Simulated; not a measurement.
# Ti2Co: other elements on the same sites, part 2 of 2

Aim: put other elements on the sites of Ti2Co (Ti → Ru), relax each crystal within the symmetry of the start, and see how size, gap and stability follow.

DFT PBEsol, scalar-relativistic, plane waves, PAW. Earlier steps stand in the parts before.

**5. The relaxation (CoRu2)**

Input file input.yaml:

```yaml
crystal:
  lattice:
    - [0.0, 3.4797103097, 3.4797103097]
    - [3.4797103097, 0.0, 3.4797103097]
    - [3.4797103097, 3.4797103097, 0.0]
  atoms:
    - { symbol: Ru, position: [0.125, 0.125, 0.125], spin: 0.6 }
    - { symbol: Ru, position: [0.625, 0.125, 0.125], spin: 0.6 }
    - { symbol: Ru, position: [0.125, 0.125, 0.625], spin: 0.6 }
    - { symbol: Ru, position: [0.125, 0.625, 0.125], spin: 0.6 }
    - { symbol: Co, position: [0.5, 0.5, 0.5], spin: 2.14 }
    - { symbol: Co, position: [0.75, 0.75, 0.75], spin: 2.14 }
basis:
  ecutwfc: 420
kpoints:
  mp_grid: { grid: [10, 10, 10] }
hamiltonian:
  xc: pbesol
scf:
  occupations: { method: gaussian, width: 0.1 }
output:
  forces: true
  stress: true
  eigenvalues: true
  populations: true
magnetization:
  spin_polarized: true
relax:
  adjacent_minimum: "off"
  f_tol: 0.01
  max_steps: 60
  cell: { stress_tol: 0.1 }
```

Run with:

```sh
$ dft run input.yaml --threads 1 --pin off --max-ram 2560MiB --backend cpu --events-out ev --progress --plain --runs-dir out
```

Standard output, shortened:

```text
Warning: RAYON_NUM_THREADS=1 ignored (pool sized by the plan → 1); use --threads N
[...]
Pseudopotentials: kind: paw
Pseudopotential: Ru, paw, valence charge 16, recommended cutoff 420 eV (normal), Ru.paw
Pseudopotential: Co, paw, valence charge 17, recommended cutoff 420 eV (normal), Co.paw
Functional definition: PBEsol
[...]
Crystal: 6 atoms, lattice volume = 84.267 Å³
Basis set: ecut = 420 eV, 1639 PW (Γ), exchange–correlation on 72×72×72 points (8 copies of the dense FFT grid, shifted against one another)
Bands: 63, of which v1, the nominal top of the filled ones, is band 49 counted from 1 (48 counted from 0)
Symmetry: 48 space group operations
Space group: Fd-3m (ITA 227), of the structure as read, at distance tolerance 4.4e-5 Å
Magnetic group: BNS 227.128 (UNI 1630), of the structure as read, at distance tolerance 4.4e-5 Å
k-points: 47 of 1000
[...]
Starting moments: Σ|m| = 6.68 μB on 6 of 6 sites
[...]
  cell:  # Å, volume = 84.3706 Å³
    - [7.643058049343385e-35, 3.4811317982518046, 3.4811317982518046]
    - [3.4811317982518046, 1.9107645123358467e-35, 3.4811317982518046]
    - [3.4811317982518046, 3.4811317982518046, 5.732293537007537e-35]
  atoms:
    - { symbol: Ru, position: [0.125, 0.125, 0.125] }
    - { symbol: Ru, position: [0.6250000000000001, 0.125, 0.12499999999999994] }
    - { symbol: Ru, position: [0.125, 0.125, 0.6250000000000001] }
    - { symbol: Ru, position: [0.125, 0.6250000000000001, 0.12499999999999994] }
    - { symbol: Co, position: [0.5, 0.5, 0.5] }
    - { symbol: Co, position: [0.7500000000000001, 0.7500000000000001, 0.7500000000000001] }
--- Löwdin populations: 6 sites ---
  site symbol       q [e]    m [muB]
     0     Ru     16.0973     0.5720
     1     Ru     16.0973     0.5720
     2     Ru     16.0973     0.5720
     3     Ru     16.0973     0.5720
     4     Co     16.4548     1.8881
     5     Co     16.4548     1.8881
  spilling = 0.007156 (of n_electrons = 98.000000)
```

It took 2.1 min on 1 thread of Arm Neoverse V2, shared host; peak memory 0.66 GiB.

The steps of the relaxation:

| step | energy from step 1 (eV/cell) | largest force component (eV/Å) | pressure (GPa) | volume (Å³) |
| --- | --- | --- | --- | --- |
| 1 | 0.0000 | 0.0000 | 0.19 | 84.27 |
| 2 | 0.0000 | 0.0000 | -0.09 | 84.37 |
| 3 | 0.0000 | 0.0000 | -0.09 | 84.37 |

Step 1 is the start. Step 3 repeats the geometry before it on a plane-wave basis chosen anew for that cell, so its energy need not be comparable with the rows above.

Lengths and angles in the start's conventional setting:

|  | before | after | change |
| --- | --- | --- | --- |
| a (Å) | 6.959 | 6.962 | 0.0 % |
| b (Å) | 6.959 | 6.962 | 0.0 % |
| c (Å) | 6.959 | 6.962 | 0.0 % |
| volume (Å³/atom) | 14.04 | 14.06 | +0.1 % |
| shortest distance (Å) | 2.461 | 2.462 | 0.0 % |
| space group (0.01 Å) | Fd-3m | Fd-3m | same |

The run keeps the 48 symmetry operations of the start, so it could not have lowered the symmetry.

By site:

```
atom  moment in the atom's sphere (μB)  Löwdin electrons
 Ru1                              0.52             16.10
 Ru2                              0.52             16.10
 Ru3                              0.52             16.10
 Ru4                              0.52             16.10
 Co5                              1.93             16.45
 Co6                              1.93             16.45
```

The Löwdin counts miss 0.70 of the 98 electrons, which the atomic orbitals do not span, so they are no charges.

**6. Side by side**

Lengths are those of the vectors of the cell that was run:

```
   swap  formula  volume (Å³/atom)  a (Å)  b (Å)  c (Å)  gap (eV)  space group  ΔH_f (eV/atom)  moment (μB/cell)
   none    Ti2Co             14.16  4.935  4.935  4.935     metal  Fd-3m (227)           0.433              1.86
Ti → Ru    CoRu2             14.06  4.923  4.923  4.923     metal  Fd-3m (227)           0.852              5.95
```

Lengths are those of the computed cell. ΔH_f is taken against the elements in their standard states, computed with the same functional; temperature and zero-point motion are left out.

**7. What came out**

The summary covers parts 1 to 2.

| quantity | value |
| --- | --- |
| Ti → Ru (CoRu2) | 14.06 Å³/atom, gap none (metal), ΔH_f +0.85 eV/atom |

The volume per atom moves by -0.7 % with Ti → Ru. Both are metals at this level. Ti2Co has the lowest formation energy in this structure (0.43 eV/atom). Ti2Co and CoRu2 lie above the elements, so they would not form from them in this structure.
